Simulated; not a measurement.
# Ti (Titanium) (100): surface energy and levels, part 2 of 2

This session takes Ti (Titanium) and sets out to cut the (100) surface, relax it and get its surface energy and levels.

DFT PBEsol, scalar-relativistic, plane waves, PAW.

## Step 5: Relaxing the (100) slab

Contents of input.yaml:

```yaml
crystal:
  lattice:
    - [2.9004758373, 0.0, 0.0]
    - [0.0, 4.5909212533, 0.0]
    - [0.0, 0.0, 28.3967240436]
  atoms:
    - { symbol: Ti, position: [0.0, 0.75, 0.2641149729] }
    - { symbol: Ti, position: [0.5, 0.25, 0.2936006012] }
    - { symbol: Ti, position: [0.5, 0.75, 0.352571858] }
    - { symbol: Ti, position: [0.0, 0.25, 0.3820574864] }
    - { symbol: Ti, position: [0.0, 0.75, 0.4410287432] }
    - { symbol: Ti, position: [0.5, 0.25, 0.4705143716] }
    - { symbol: Ti, position: [0.5, 0.75, 0.5294856284] }
    - { symbol: Ti, position: [0.0, 0.25, 0.5589712568] }
    - { symbol: Ti, position: [0.0, 0.75, 0.6179425136] }
    - { symbol: Ti, position: [0.5, 0.25, 0.647428142] }
    - { symbol: Ti, position: [0.5, 0.75, 0.7063993988] }
    - { symbol: Ti, position: [0.0, 0.25, 0.7358850271] }
basis:
  ecutwfc: 420
kpoints:
  mp_grid: { grid: [12, 8, 1] }
hamiltonian:
  xc: pbesol
scf:
  occupations: { method: gaussian, width: 0.1 }
output:
  forces: true
  eigenvalues: true
  write_density: true
  write_potential: true
  elf: true
  volumetric_format: npy
relax:
  adjacent_minimum: "off"
  f_tol: 0.02
  max_steps: 60
efield:
  axis: 3
  dipole_correction: true
```

On the command line:

```sh
dft run input.yaml --threads 1 --pin off --max-ram 2560MiB --backend cpu --events-out ev --progress --plain --runs-dir out
```

Log:

```text
Warning: RAYON_NUM_THREADS=1 ignored (pool sized by the plan → 1); use --threads N
Engine: dft, aarch64-unknown-linux-gnu
Pseudopotentials: kind: paw
Pseudopotential: Ti, paw, valence charge 12, recommended cutoff 420 eV (normal), Ti.paw
Functional definition: PBEsol
  exchange = pbesol_x
  correlation = pbesol_c
Crystal: 12 atoms, lattice volume = 378.127 Å³
Basis set: ecut = 420 eV, 7353 PW (Γ), exchange–correlation on 40×64×384 points (8 copies of the dense FFT grid, shifted against one another)
Bands: 87, of which v1, the nominal top of the filled ones, is band 72 counted from 1 (71 counted from 0)
Symmetry: 4 space group operations
k-points: 35 of 96
Non-local potential: Ti, projectors of the file, l = 0: 3, l = 1: 2, l = 2: 3, l = 3: 1
PAW form: soft (Blöchl's): semilocal exchange-correlation on the pseudo side does not see the compensation charge
PAW frozen core: Ti, regenerated for the run's functional, and the local potential with it (the file was generated under x = pbe(κ = 0.804, μ = 0.2195149727645171), c = pbe(β = 0.06672455060314922))
PAW one-centre angular grid: Ti, 590 points (default); XC on 64 Gauss nodes
Initial density: superposition of atomic densities (neutral atoms: chi_scale 0, normalization atom), corrected by the library's trained network
Initial wavefunctions: pseudopotential atomic-orbital guess
Functional: x = pbesol(κ = 0.804, μ = 0.12345679012345678), c = pbesol(β = 0.046)
SCF iter   1: F=—  HF=-29683.078294 eV  |F-HF|=—  |Δ(HF+E_count)|=         —  Δρ=7.18e-3  dr2=2.12e-1  ethr=1.77e-3  p=0.000 e·Å  D=2.05e-14 V/Å  ΔV_dip=-0.00 eV  dr2_dipole=3.35e-7  V_vac-E_F(+/−)=3.87/3.87 eV  ⟨swp⟩=9.4  Hψ=13862  notcnv=0
efield: sawtooth ramp at fractional position 0.9500 (placed from the atoms, in the widest stretch of the axis that holds none; the zero of the levels goes with the place), width 0.1000; the density the first Hamiltonian is built on has a dipole p = 0.000 e·Å; the dipole correction subtracts the counter field D = 2.05e-14 V/Å, which shifts the + side's vacuum level by -0.00 eV against the − side's; the planar-averaged density in the ramp window peaks in size at 8.0e-5 e/Å³
preconditioner: auto → LDOS  [metal: Δε(μ)=0.010 eV  Ē_g=2.302 eV  σ=0.100 eV  W_gap=0.06  n_scr=68 (ndim 8)  ℏωp=13.2 eV  f_vac=0.410  D(μ)=18.12/eV (n_scr^D=180)  β→1.0]
SCF iter   2: F=—  HF=-29683.063536 eV  |F-HF|=—  |Δ(HF+E_count)|=   1.48e-2  Δρ=4.42e-3  dr2=7.64e-2  ethr=1.47e-4  p=0.000 e·Å  D=1.34e-5 V/Å  ΔV_dip=-0.00 eV  dr2_dipole=1.88e-7  V_vac-E_F(+/−)=3.91/3.91 eV  ⟨swp⟩=3.2  Hψ=7315  notcnv=0  defer=104
SCF iter   3: F=—  HF=-29683.049550 eV  |F-HF|=—  |Δ(HF+E_count)|=   1.40e-2  Δρ=8.77e-4  dr2=5.81e-3  ethr=5.30e-5  p=0.000 e·Å  D=6.35e-6 V/Å  ΔV_dip=-0.00 eV  dr2_dipole=1.65e-7  V_vac-E_F(+/−)=3.89/3.89 eV  ⟨swp⟩=3.3  Hψ=6311  notcnv=0  defer=104
SCF iter   4: F=—  HF=-29683.049289 eV  |F-HF|=—  |Δ(HF+E_count)|=   2.61e-4  Δρ=2.51e-4  dr2=4.17e-4  ethr=4.03e-6  p=0.000 e·Å  D=2.58e-6 V/Å  ΔV_dip=-0.00 eV  dr2_dipole=3.12e-9  V_vac-E_F(+/−)=3.89/3.89 eV  ⟨swp⟩=2.1  Hψ=3844  notcnv=0  defer=104
SCF iter   5: F=—  HF=-29683.049397 eV  |F-HF|=—  |Δ(HF+E_count)|=   1.08e-4  Δρ=1.42e-4  dr2=1.29e-4  ethr=2.89e-7  p=0.000 e·Å  D=9.46e-7 V/Å  ΔV_dip=-0.00 eV  dr2_dipole=7.30e-9  V_vac-E_F(+/−)=3.88/3.88 eV  ⟨swp⟩=2.9  Hψ=5329  notcnv=0  defer=104
SCF iter   6: F=—  HF=-29683.049403 eV  |F-HF|=—  |Δ(HF+E_count)|=   6.00e-6  Δρ=5.12e-5  dr2=3.64e-5  ethr=8.95e-8  p=0.000 e·Å  D=4.02e-7 V/Å  ΔV_dip=-0.00 eV  dr2_dipole=8.19e-10  V_vac-E_F(+/−)=3.88/3.88 eV  ⟨swp⟩=2.0  Hψ=4639  notcnv=0  defer=104
iter 7 did not close the SCF: its close was put off until two iterations running show no level that it waits for move by more than its bar (scf_convergence_deferred on its scf_iter line)
SCF iter   7: F=-29683.049405 eV  HF=-29683.049409 eV  |F-HF|=4.39e-6  |Δ(HF+E_count)|=   6.24e-6  Δρ=3.21e-5  dr2=6.79e-6  ethr=6.94e-9  p=0.000 e·Å  D=1.22e-7 V/Å  ΔV_dip=-0.00 eV  dr2_dipole=3.20e-12  V_vac-E_F(+/−)=3.87/3.87 eV  ⟨swp⟩=22.6  Hψ=28416  notcnv=0
iter 8 did not close the SCF: its close was put off until two iterations running show no level that it waits for move by more than its bar (scf_convergence_deferred on its scf_iter line)
SCF iter   8: F=-29683.049410 eV  HF=-29683.049410 eV  |F-HF|=1.37e-7  |Δ(HF+E_count)|=   1.85e-7  Δρ=5.37e-6  dr2=2.01e-7  ethr=4.72e-9  p=0.000 e·Å  D=1.02e-8 V/Å  ΔV_dip=-0.00 eV  dr2_dipole=3.88e-11  V_vac-E_F(+/−)=3.87/3.87 eV  ⟨swp⟩=11.7  Hψ=24519  notcnv=0
SCF iter   9: F=-29683.049410 eV  HF=-29683.049410 eV  |F-HF|=1.23e-8  |Δ(HF+E_count)|=   2.14e-7  Δρ=3.01e-6  dr2=4.99e-8  ethr=1.39e-10  p=-0.000 e·Å  D=-1.09e-8 V/Å  ΔV_dip=0.00 eV  dr2_dipole=3.10e-13  V_vac-E_F(+/−)=3.87/3.87 eV  ⟨swp⟩=9.0  Hψ=20955  notcnv=0
SCF 1 converged in 9 iterations: F = -29683.049410 eV  dr2 = 4.99e-8
relax step   1: F+E_penalty+E_count = -29683.04940980 eV  Δ(F+E_penalty+E_count) = +0.000e0 eV  max|allowed force component| = 2.873e-1 eV/Å  Δτ_max = 0.0000 Å  (9 SCF iters, dr2 threshold 1.00e-5 eV, accepted)
[... 13 lines left out ...]
relax step   2: F+E_penalty+E_count = -29683.06931479 eV  Δ(F+E_penalty+E_count) = -1.990e-2 eV  max|allowed force component| = 2.793e-1 eV/Å  Δτ_max = 0.1826 Å  (8 SCF iters, dr2 threshold 5.16e-6 eV, accepted)
[... 12 lines left out ...]
relax step   3: F+E_penalty+E_count = -29683.09244547 eV  Δ(F+E_penalty+E_count) = -2.313e-2 eV  max|allowed force component| = 3.564e-2 eV/Å  Δτ_max = 0.0830 Å  (8 SCF iters, dr2 threshold 4.87e-6 eV, accepted)
[... 11 lines left out ...]
relax step   4: F+E_penalty+E_count = -29683.09315613 eV  Δ(F+E_penalty+E_count) = -7.107e-4 eV  max|allowed force component| = 1.510e-2 eV/Å  Δτ_max = 0.0118 Å  (8 SCF iters, accepted)
WARN: The output density's exchange-correlation potential varies sharply where the density is thin. Do not read a vacuum level from v_tot or v_xc, or from such a field of the output density. On a cell that repeats whose density bears no net charge and no dipole along the vacuum's axis use v_es (v_loc + v_h of the components); under efield.dipole_correction with no amplitude use v_es + v_field, which holds any external_charges[].barrier, or the levels of the report's work_function block, which leave it out; under a non-zero efield.amplitude the vacuum is tilted and has no level; on a cell that repeats and bears such a dipole with no correction it is tilted too, and efield.dipole_correction with no amplitude gives each side of its ramp a level where efield: is served; in a cell that repeats whose density bears a net charge (total_charge, or a fill off its count) it is curved and has none; of a slab under crystal.periodic whose density bears no net charge use v_es, which has a level on each side, short of where the two are joined; of another it falls or rises all the way out and has none; of a slab beside external_charges read slab_vacuum_level instead, which it has where they leave it neutral. The grid or the basis barely resolves most such structure, and the values can differ between equally converged runs; as a rule a tighter scf.convergence.dr2_threshold does not remove it. Where the density itself ripples (under the LDA too) a higher basis.ecutwfc lessens it. The files hold the spikes' plane waves up to the density's cutoff. Files: v_tot_of_output_density and the like, and their columns of v_z.tsv (output.write_potential); v_xc_of_output_density and the like, and their columns of v_comp_z.tsv (output.write_potential_components). Measured: with its Gaussian average of σ = 0.25 Å subtracted twice, the exchange-correlation potential is over 0.1 eV at 2960 of the grid points where the equally averaged density (valence and model cores) is under 1e-3 e/Å³, and 1.07 eV at the most among them, at an averaged density of 1.1e-7 e/Å³. See output.write_potential in the manual, Limitations
SCF converged after 8 iterations
Free energy (F): -29683.093156 eV
Harris-Foulkes:  -29683.093156 eV  (|F-HF|=4.55e-9)
Internal energy: -29683.001417 eV  (E = F + TS)
E sigma→0 (E₀):  -29683.047287 eV
Entropy (-TS):   -0.091739 eV (-7.645 meV/atom)
Fermi energy:    5.598339 eV
Dipole field:    D = 0.000000 V/Å  (p = 0.000001 e·Å, saw-weighted, corrected)
Work function:   Φ+ = 3.9609 eV   Φ− = 3.9610 eV
Levels:          The Fermi level and band energies are counted from a zero that moves with the ramp; work functions are not
--- Per-component energies (eV) ---
  E_band       = -2990.331166
  E_kinetic    = 3272.639399
  E_local      = -160951.589931  (includes V_loc(G=0)·N_el)
  E_nonlocal   = 116.953379
  E_hartree    = 79038.736634
  E_xc         = -1158.658729
  E_vxc        = -1455.742046  (∫ρ·V_xc dr)
  E_paw        = -12272.294254  (= ΣΔE_a)
  E_vpaw       = -2050.066713  (= ΣTr[D̂ρ^β])
  E_aug_tail   = 0.001317  (compensation charges beyond the density's cutoff)
  E_efield     = 0.000000  (sawtooth field / dipole correction)
  E_vefield    = 0.000000  (∫n·V_field dr)
  E_ewald      = 62269.538156
  E_core_change = 1.672612  (= ΣΔE_core)
  E_smearing   = -0.091739  (= −TS)
  E_closure    = 0.000000  (closes the sum)
  Σ components = -29683.093156   (vs F -29683.093156, Δ=0.00e0)
--- Forces (eV/Å), atoms counted from 1 ---
  atom   1  Ti     0.00000000     0.00000000     0.00307701
  atom   2  Ti     0.00000000     0.00000000     0.00318635
  atom   3  Ti     0.00000000     0.00000000    -0.01509643
  atom   4  Ti     0.00000000     0.00000000     0.00940030
  atom   5  Ti     0.00000000     0.00000000    -0.00699314
  atom   6  Ti     0.00000000     0.00000000     0.00838703
  atom   7  Ti     0.00000000     0.00000000    -0.00838800
  atom   8  Ti     0.00000000     0.00000000     0.00699337
  atom   9  Ti     0.00000000     0.00000000    -0.00939955
  atom  10  Ti     0.00000000     0.00000000     0.01509707
  atom  11  Ti     0.00000000     0.00000000    -0.00318651
  atom  12  Ti     0.00000000     0.00000000    -0.00307757
  max |Σ_I F_I| component: 7.22e-8 eV/Å
--- Band table (eV; the first three rows and the last of 35) ---
  k-point 0: bands = ["-51.0797", "-51.0797", "-50.9120", "-50.8865", "-50.8417", "-50.8034", "-50.7690", "-50.7642", "-50.7490", "-50.7386", "-50.7180", "-50.7155", "-27.6848", "-27.6689", "-27.6685", "-27.6676", "-27.6081", "-27.5326", "-27.4536", "-27.4343", "-27.3638", "-27.3515", "-27.2975", "-27.2327", "-27.1888", "-27.1885", "-27.1694", "-27.0915", "-27.0804", "-27.0776", "-27.0554", "-27.0501", "-27.0457", "-27.0119", "-26.9816", "-26.9784", "-26.9727", "-26.9579", "-26.9458", "-26.9367", "-26.9122", "-26.8982", "-26.8766", "-26.8706", "-26.8635", "-26.8580", "-26.8366", "-26.8268", "-0.5143", "-0.0530", "0.6747", "1.5334", "2.3495", "2.9196", "2.9725", "3.2741", "3.3860", "3.6159", "3.7110", "3.7654", "3.8484", "4.0296", "4.4898", "4.9891", "5.0804", "5.1154", "5.1393", "5.2561", "5.5518", "5.7256", "5.9281", "5.9997", "6.1069", "6.2033", "6.2121", "6.2643", "6.3027", "6.4277", "6.4396", "6.4668", "6.5484", "6.5498", "6.6109", "6.6686", "6.6991", "6.7237", "6.8032"]
[... 3 lines left out ...]
--- Relaxed structure (4 steps of the walk, 4 accepted, 0 SCFs on fresh bases) ---
  F+E_penalty+E_count = -29683.09315613 eV   max|allowed force component| = 1.510e-2 eV/Å
  atoms:
    - { symbol: Ti, position: [0.0, 0.7500000000000001, 0.2672032524656345] }
    - { symbol: Ti, position: [0.5, 0.25, 0.2959577652145161] }
    - { symbol: Ti, position: [0.5, 0.7500000000000001, 0.3517108299382147] }
    - { symbol: Ti, position: [0.0, 0.25, 0.3824549772244958] }
    - { symbol: Ti, position: [0.0, 0.7500000000000001, 0.44050313894445253] }
    - { symbol: Ti, position: [0.5, 0.25, 0.4705319627867394] }
    - { symbol: Ti, position: [0.5, 0.7500000000000001, 0.5294680409375409] }
    - { symbol: Ti, position: [0.0, 0.25, 0.5594968610101755] }
    - { symbol: Ti, position: [0.0, 0.7500000000000001, 0.6175450203622302] }
    - { symbol: Ti, position: [0.5, 0.25, 0.64828916647476] }
    - { symbol: Ti, position: [0.5, 0.7500000000000001, 0.704042234107509] }
    - { symbol: Ti, position: [0.0, 0.25, 0.732796750533731] }
```

Run time: 14 min. Hardware: 1 thread of Arm Neoverse V1, shared host; peak memory 1 GiB.

Relaxation path:

| step | energy from step 1 (eV/cell) | largest force component (eV/Å) |
| --- | --- | --- |
| 1 | 0.0000 | 0.2873 |
| 2 | -0.0199 | 0.2793 |
| 3 | -0.0430 | 0.0356 |
| 4 | -0.0437 | 0.0151 |

Step 1 is the start.

This gives work function 3.96 eV.

Plane-averaged electrostatic potential energy of an electron across the slab, counted from the Fermi level:

z (Å), V (eV) and a bar:
```
     1.77       3.96 ##############################
     2.37       3.96 ##############################
     2.66       3.96 ##############################
     3.25       3.96 ##############################
     3.85       3.95 ##############################
     4.44       3.93 ##############################
     4.73       3.90 ##############################
     5.32       3.75 ##############################
     5.92       3.20 #############################
     6.21       2.55 ###########################
     6.80      -1.04 ####################
     7.39      -7.36 ########
     7.99     -11.41 
     8.28     -10.09 ###
     8.87      -5.28 ############
     9.47      -4.83 #############
     9.76      -6.87 #########
    10.35     -10.79 #
    10.94      -7.86 #######
    11.54      -3.65 ###############
    11.83      -3.65 ###############
    12.42      -7.96 #######
    13.02     -10.92 #
    13.31      -9.09 #####
    13.90      -4.44 ##############
    14.49      -4.44 ##############
    15.09      -9.09 #####
    15.38     -10.92 #
    15.97      -7.96 #######
    16.56      -3.65 ###############
    16.86      -3.65 ###############
    17.45      -7.86 #######
    18.04     -10.79 #
    18.64      -6.87 #########
    18.93      -4.83 #############
    19.52      -5.28 ############
    20.11     -10.09 ###
    20.41     -11.41 
    21.00      -7.36 ########
    21.59      -1.04 ####################
    22.18       2.55 ###########################
    22.48       3.20 #############################
    23.07       3.75 ##############################
    23.66       3.90 ##############################
    23.96       3.93 ##############################
    24.55       3.95 ##############################
    25.14       3.96 ##############################
    25.73       3.96 ##############################
    26.03       3.96 ##############################
    26.62       3.96 ##############################
```

Density in a lattice plane of the grid's cell (edges 2.90 and 28.40 Å, at 0.250 of the third edge), which holds Ti.

Values in e/Å³, 12 rows by 6 columns:
```
0.00 0.00 0.00 0.00 0.00 0.00
0.00 0.00 0.00 0.00 0.00 0.00
5.49 2.35 0.24 0.14 0.24 2.35
0.18 0.29 1.96 4.67 1.96 0.29
2.39 0.97 0.21 0.16 0.21 0.97
0.15 0.18 0.41 0.82 0.41 0.18
0.46 0.30 0.18 0.16 0.18 0.30
0.18 0.19 0.27 0.37 0.27 0.19
0.09 0.09 0.09 0.10 0.09 0.09
0.00 0.00 0.00 0.00 0.00 0.00
0.00 0.00 0.00 0.00 0.00 0.00
0.00 0.00 0.00 0.00 0.00 0.00
```
Columns run along the first of these edges and rows up along the second, over one cell in 6 and 12 even steps from the bottom left corner. Atoms in the plane (fractional): Ti at (0.50, 0.30), Ti at (0.00, 0.38), Ti at (0.50, 0.47), Ti at (0.00, 0.56), Ti at (0.50, 0.65), Ti at (0.00, 0.73).

ELF in the same plane.

Values, 12 rows by 6 columns:
```
0.00 0.00 0.00 0.00 0.00 0.00
0.02 0.02 0.04 0.05 0.04 0.02
0.58 0.61 0.11 0.20 0.11 0.61
0.33 0.15 0.54 0.59 0.54 0.15
0.55 0.35 0.11 0.29 0.11 0.35
0.32 0.15 0.17 0.35 0.17 0.15
0.23 0.15 0.19 0.28 0.19 0.15
0.23 0.20 0.18 0.23 0.18 0.20
0.70 0.44 0.12 0.07 0.12 0.44
0.05 0.04 0.04 0.04 0.04 0.04
0.00 0.00 0.00 0.00 0.00 0.00
0.00 0.00 0.00 0.00 0.00 0.00
```
Columns run along the first of these edges and rows up along the second, over one cell in 6 and 12 even steps from the bottom left corner. Atoms in the plane (fractional): Ti at (0.50, 0.30), Ti at (0.00, 0.38), Ti at (0.50, 0.47), Ti at (0.00, 0.56), Ti at (0.50, 0.65), Ti at (0.00, 0.73).

Both are smooth fields of the valence electrons: close to the nuclei they are not physical.

Outside the cores ELF peaks at 0.76 between the atoms, 2.0 Å from Ti; 0.71 outside the outer layer, 1.9 Å from Ti.

## Step 6: Surface energy and levels of (100)

γ = (E_slab − N E_bulk) / (2A); here N = 12 and A = 13.32 Å².

|  | as cut | relaxed |
| --- | --- | --- |
| surface energy, mean of both faces | 2.26 J/m² | 2.23 J/m² |
| work function | 3.87 eV | 3.96 eV |
| dipole along +c (e·Å/cell) | 0.000 | 0.000 |

Spacings of the planes, from the bottom up:

```csv
plane,atoms,"spacing to the next, as cut (Å)",relaxed (Å),change (%),rumpling (Å)
1,Ti,0.837,0.817,-2.5,0.000
2,Ti,1.675,1.583,-5.5,0.000
3,Ti,0.837,0.873,+4.3,0.000
4,Ti,1.675,1.648,-1.6,0.000
5,Ti,0.837,0.853,+1.8,0.000
6,Ti,1.675,1.674,-0.1,0.000
7,Ti,0.837,0.853,+1.8,0.000
8,Ti,1.675,1.648,-1.6,0.000
9,Ti,0.837,0.873,+4.3,0.000
10,Ti,1.675,1.583,-5.5,0.000
11,Ti,0.837,0.817,-2.5,0.000
12,Ti,,,,0.000
```

## Step 7: What came out

What follows sums up all 2 parts.

```
                                 quantity      value
surface energy, (100), cut with Ti on top  2.23 J/m²
 work function, (100), cut with Ti on top    3.96 eV
```

In words: The outermost spacing of (100) contracts by 2.5 %, and relaxation gains 0.027 J/m² a face. Another spacing, gap 2 from the bottom, changes more, by -5.5 %.
